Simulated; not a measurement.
# CoSn2: scans of the energy surface, part 2 of 2

The task, for CoSn2: measure how stiffly atom 3 (Sn) is held.

DFT PBEsol, scalar-relativistic, plane waves, PAW. Earlier steps stand in the parts before.

## 10. Point x = 0.480 Å

input.yaml

```yaml
crystal:
  lattice:
    - [-3.1397850718, 3.1397850718, 2.6987582994]
    - [3.1397850718, -3.1397850718, 2.6987582994]
    - [3.1397850718, 3.1397850718, -2.6987582994]
  atoms:
    - { symbol: Co, position: [0.25, 0.25, 0.0] }
    - { symbol: Co, position: [0.75, 0.75, 0.0] }
    - { symbol: Sn, position: [0.6663276325, 0.2427659856, 0.9090936182] }
    - { symbol: Sn, position: [0.1663276325, 0.3336723675, 0.5] }
    - { symbol: Sn, position: [0.3336723675, 0.8336723675, 0.1673447349] }
    - { symbol: Sn, position: [0.8336723675, 0.6663276325, 0.5] }
basis:
  ecutwfc: 420
kpoints:
  mp_grid: { grid: [12, 12, 12] }
hamiltonian:
  xc: pbesol
scf:
  occupations: { method: gaussian, width: 0.15 }
output:
  forces: true
  stress: true
  eigenvalues: true
```

On the command line:

```bash
> dft run input.yaml --threads 1 --pin off --max-ram 2560MiB --backend cpu --events-out ev --progress --plain --runs-dir out
```

What it wrote:

```text
Warning: RAYON_NUM_THREADS=1 ignored (pool sized by the plan → 1); use --threads N
Engine: dft, aarch64-unknown-linux-gnu
Pseudopotentials: kind: paw
Pseudopotential: Co, paw, valence charge 17, recommended cutoff 420 eV (normal), Co.paw
Pseudopotential: Sn, paw, valence charge 14, recommended cutoff 420 eV (normal), Sn.paw
Functional definition: PBEsol
  exchange = pbesol_x
  correlation = pbesol_c
Crystal: 6 atoms, lattice volume = 106.420 Å³
Basis set: ecut = 420 eV, 2073 PW (Γ), exchange–correlation on 72×72×72 points (8 copies of the dense FFT grid, shifted against one another)
Bands: 54, of which v1, the nominal top of the filled ones, is band 45 counted from 1 (44 counted from 0)
Symmetry: 2 space group operations
Space group: Cm (ITA 8), of the structure as read, at distance tolerance 4.7e-5 Å
k-points: 476 of 1728 (time reversal used)
Non-local potential: Co, projectors of the file, l = 0: 3, l = 1: 2, l = 2: 3, l = 3: 1
Non-local potential: Sn, projectors of the file, l = 0: 2, l = 1: 2, l = 2: 2, l = 3: 2
PAW form: soft (Blöchl's): semilocal exchange-correlation on the pseudo side does not see the compensation charge
PAW frozen core: Co, regenerated for the run's functional, and the local potential with it (the file was generated under x = pbe(κ = 0.804, μ = 0.2195149727645171), c = pbe(β = 0.06672455060314922))
PAW frozen core: Sn, regenerated for the run's functional, and the local potential with it (the file was generated under x = pbe(κ = 0.804, μ = 0.2195149727645171), c = pbe(β = 0.06672455060314922))
PAW one-centre angular grid: Co, 590 points (default); XC on 64 Gauss nodes
PAW one-centre angular grid: Sn, 590 points (default); XC on 64 Gauss nodes
Initial density: superposition of atomic densities (neutral atoms: chi_scale 0, normalization atom), corrected by the library's trained network
Initial wavefunctions: pseudopotential atomic-orbital guess
Functional: x = pbesol(κ = 0.804, μ = 0.12345679012345678), c = pbesol(β = 0.046)
SCF iter   1: F=—  HF=-33984.882469 eV  |F-HF|=—  |Δ(HF+E_count)|=         —  Δρ=1.10e-2  dr2=6.82e-2  ethr=1.77e-3  ⟨swp⟩=7.4  Hψ=104729  notcnv=0  defer=8
preconditioner: auto → Kerker (q_TF=auto, 2.653 Å⁻¹)  [metal: Δε(μ)=0.002 eV  Ē_g=16.314 eV  σ=0.150 eV  W_gap=0.01  n_scr=34 (ndim 8)  ℏωp=31.0 eV  f_vac=0.000  D(μ)=3.31/eV (n_scr^D=18)]
SCF iter   2: F=—  HF=-33984.872797 eV  |F-HF|=—  |Δ(HF+E_count)|=   9.67e-3  Δρ=3.58e-3  dr2=7.41e-3  ethr=7.57e-5  ⟨swp⟩=2.2  Hψ=35262  notcnv=0  defer=8
SCF iter   3: F=—  HF=-33984.871873 eV  |F-HF|=—  |Δ(HF+E_count)|=   9.24e-4  Δρ=7.07e-4  dr2=4.52e-4  ethr=8.23e-6  ⟨swp⟩=2.9  Hψ=46255  notcnv=0  defer=8
SCF iter   4: F=—  HF=-33984.871778 eV  |F-HF|=—  |Δ(HF+E_count)|=   9.54e-5  Δρ=1.61e-4  dr2=4.96e-5  ethr=5.02e-7  ⟨swp⟩=2.0  Hψ=31345  notcnv=0  defer=8
SCF iter   5: F=—  HF=-33984.871772 eV  |F-HF|=—  |Δ(HF+E_count)|=   6.31e-6  Δρ=8.06e-5  dr2=9.96e-6  ethr=5.51e-8  ⟨swp⟩=2.1  Hψ=33622  notcnv=0  defer=8
SCF iter   6: F=—  HF=-33984.871771 eV  |F-HF|=—  |Δ(HF+E_count)|=   1.02e-6  Δρ=2.56e-5  dr2=3.61e-7  ethr=1.11e-8  ⟨swp⟩=2.5  Hψ=36074  notcnv=0  defer=8
SCF iter   7: F=-33984.871770 eV  HF=-33984.871770 eV  |F-HF|=2.81e-8  |Δ(HF+E_count)|=   4.49e-8  Δρ=8.45e-6  dr2=5.13e-8  ethr=1.11e-10  ⟨swp⟩=9.5  Hψ=113876  notcnv=0
SCF 1 converged in 7 iterations: F = -33984.871770 eV  dr2 = 5.13e-8
SCF converged after 7 iterations
Free energy (F): -33984.871770 eV
Harris-Foulkes:  -33984.871770 eV  (|F-HF|=2.81e-8)
Internal energy: -33984.833955 eV  (E = F + TS)
E sigma→0 (E₀):  -33984.852863 eV
Entropy (-TS):   -0.037815 eV (-6.303 meV/atom)
Fermi energy:    15.422595 eV
--- Per-component energies (eV) ---
  E_band       = -661.616801
  E_kinetic    = 1673.661642
  E_local      = -10040.461639  (includes V_loc(G=0)·N_el)
  E_nonlocal   = 805.713670
  E_hartree    = 5062.444166
  E_xc         = -1836.353798
  E_vxc        = -802.526961  (∫ρ·V_xc dr)
  E_paw        = -19243.201404  (= ΣΔE_a)
  E_vpaw       = -2422.891621  (= ΣTr[D̂ρ^β])
  E_aug_tail   = 0.000102  (compensation charges beyond the density's cutoff)
  E_ewald      = -10408.152892
  E_core_change = 1.516198  (= ΣΔE_core)
  E_smearing   = -0.037815  (= −TS)
  E_closure    = 0.000000  (closes the sum)
  Σ components = -33984.871770   (vs F -33984.871770, Δ=0.00e0)
--- Forces (eV/Å), atoms counted from 1 ---
  atom   1  Co     1.27245258    -0.92316256    -1.06897483
  atom   2  Co     1.27245258    -0.92316256     1.06897483
  atom   3  Sn    -4.49725847     0.87135309     0.00000000
  atom   4  Sn     0.15584963     0.02545828     0.00000000
  atom   5  Sn     0.44950406     0.58988665     0.00000000
  atom   6  Sn     1.34704413     0.35963122     0.00000000
  max |Σ_I F_I| component: 4.45e-5 eV/Å
--- Stress (GPa, compression-positive) ---
        6.429223      -2.411555       0.000000
       -2.411554       4.145067       0.000000
        0.000000       0.000000       5.860414
  P = ⅓ Tr σ = 5.4782 GPa (54.782 kbar)
--- Band table (eV; the first three rows and the last of 476) ---
  k-point 0: bands = ["-78.7814", "-78.7747", "-42.3316", "-42.2985", "-42.2603", "-42.2131", "-42.2109", "-42.1984", "-6.2656", "-6.2221", "-6.2122", "-6.1688", "-6.1547", "-6.1316", "-6.0907", "-6.0699", "-6.0695", "-6.0322", "-6.0239", "-6.0081", "-5.9647", "-5.9640", "-5.9455", "-5.9263", "-5.9179", "-5.8794", "-5.8476", "-5.8337", "2.9369", "8.8753", "9.6809", "10.0706", "11.3171", "11.8689", "12.1367", "12.2312", "12.6196", "12.8124", "13.0361", "13.2161", "13.5776", "14.2102", "14.3306", "14.4950", "14.7074", "14.7909", "15.6344", "15.8711", "16.0163", "16.4317", "18.0095", "19.8202", "20.3070", "20.9151"]
  k-point 1: bands = ["-78.7814", "-78.7747", "-42.3316", "-42.2985", "-42.2603", "-42.2131", "-42.2109", "-42.1984", "-6.2668", "-6.2201", "-6.2105", "-6.1723", "-6.1561", "-6.1295", "-6.0889", "-6.0683", "-6.0637", "-6.0372", "-6.0211", "-6.0101", "-5.9655", "-5.9651", "-5.9451", "-5.9264", "-5.9166", "-5.8802", "-5.8502", "-5.8339", "2.9921", "8.6387", "9.5998", "10.0740", "11.2465", "11.8969", "11.9884", "12.3583", "12.6820", "12.7425", "13.0569", "13.2901", "13.5714", "14.2253", "14.5329", "14.6331", "14.7152", "14.7892", "15.6875", "15.9518", "16.1404", "16.5472", "18.0727", "19.3541", "19.5774", "21.7123"]
  k-point 2: bands = ["-78.7814", "-78.7747", "-42.3316", "-42.2985", "-42.2603", "-42.2131", "-42.2109", "-42.1984", "-6.2704", "-6.2151", "-6.2060", "-6.1752", "-6.1585", "-6.1276", "-6.0858", "-6.0645", "-6.0568", "-6.0391", "-6.0182", "-6.0158", "-5.9694", "-5.9645", "-5.9447", "-5.9266", "-5.9131", "-5.8835", "-5.8565", "-5.8343", "3.1576", "8.0329", "9.4060", "10.0719", "11.2395", "11.6939", "11.9736", "12.3700", "12.5367", "13.0152", "13.1262", "13.4895", "13.5626", "14.2244", "14.6815", "14.7577", "14.7707", "15.0481", "15.8331", "16.3444", "16.5238", "16.8850", "18.2827", "18.6488", "18.7608", "22.5536"]
  k-point 475: bands = ["-78.7813", "-78.7747", "-42.3319", "-42.2987", "-42.2605", "-42.2132", "-42.2111", "-42.1985", "-6.2646", "-6.2378", "-6.1976", "-6.1666", "-6.1596", "-6.1359", "-6.1289", "-6.0810", "-6.0517", "-6.0200", "-5.9930", "-5.9674", "-5.9604", "-5.9424", "-5.9335", "-5.9295", "-5.9072", "-5.8921", "-5.8808", "-5.8455", "5.9118", "6.6354", "7.3448", "7.8511", "9.0638", "9.2236", "12.1759", "12.4113", "12.8906", "13.3599", "13.6299", "14.1979", "14.5321", "14.5547", "14.6785", "15.4887", "15.6666", "17.4286", "17.6976", "18.0218", "18.0631", "18.5470", "18.7839", "21.0355", "21.5395", "22.0136"]
```

Run time: 3.7 min. Hardware: 1 thread of Arm Neoverse V2, shared host.

The SCF converged, but the job hit its time limit in the analysis after it, so its record is incomplete and it isn't used below.

## 11. All points together

| point | energy above the reference (meV/cell) | pressure (GPa) | largest force (eV/Å) |
| --- | --- | --- | --- |
| x = -0.600 Å | 1369.8 | 5.7 | 4.94 |

## 12. Outcome

The summary covers parts 1 to 2.

| quantity | value |
| --- | --- |
| force constant along x, from the points at -0.120, 0 and 0.160 Å (moving one atom along a line, step 3) | 7.83 eV/Å² |
| points finished (one-atom displacement scan, step 8) | 1 |
| costliest of them (one-atom displacement scan, step 8) | 1369.8 meV/cell at x = -0.600 Å |

In words: Moving one atom along a line, step 3: near the site the force constant is 7.83 eV/Å²; for the mass of Sn against a rigid frame that is a vibration of about 134 cm⁻¹. The step of 0.16 Å is wide, so anharmonic terms mix in. No sampled point lies below the undisturbed cell. One-atom displacement scan, step 8: no fit is made from so few points. Spin polarisation is off in the runs that give these values; a magnetic solution could lie lower.
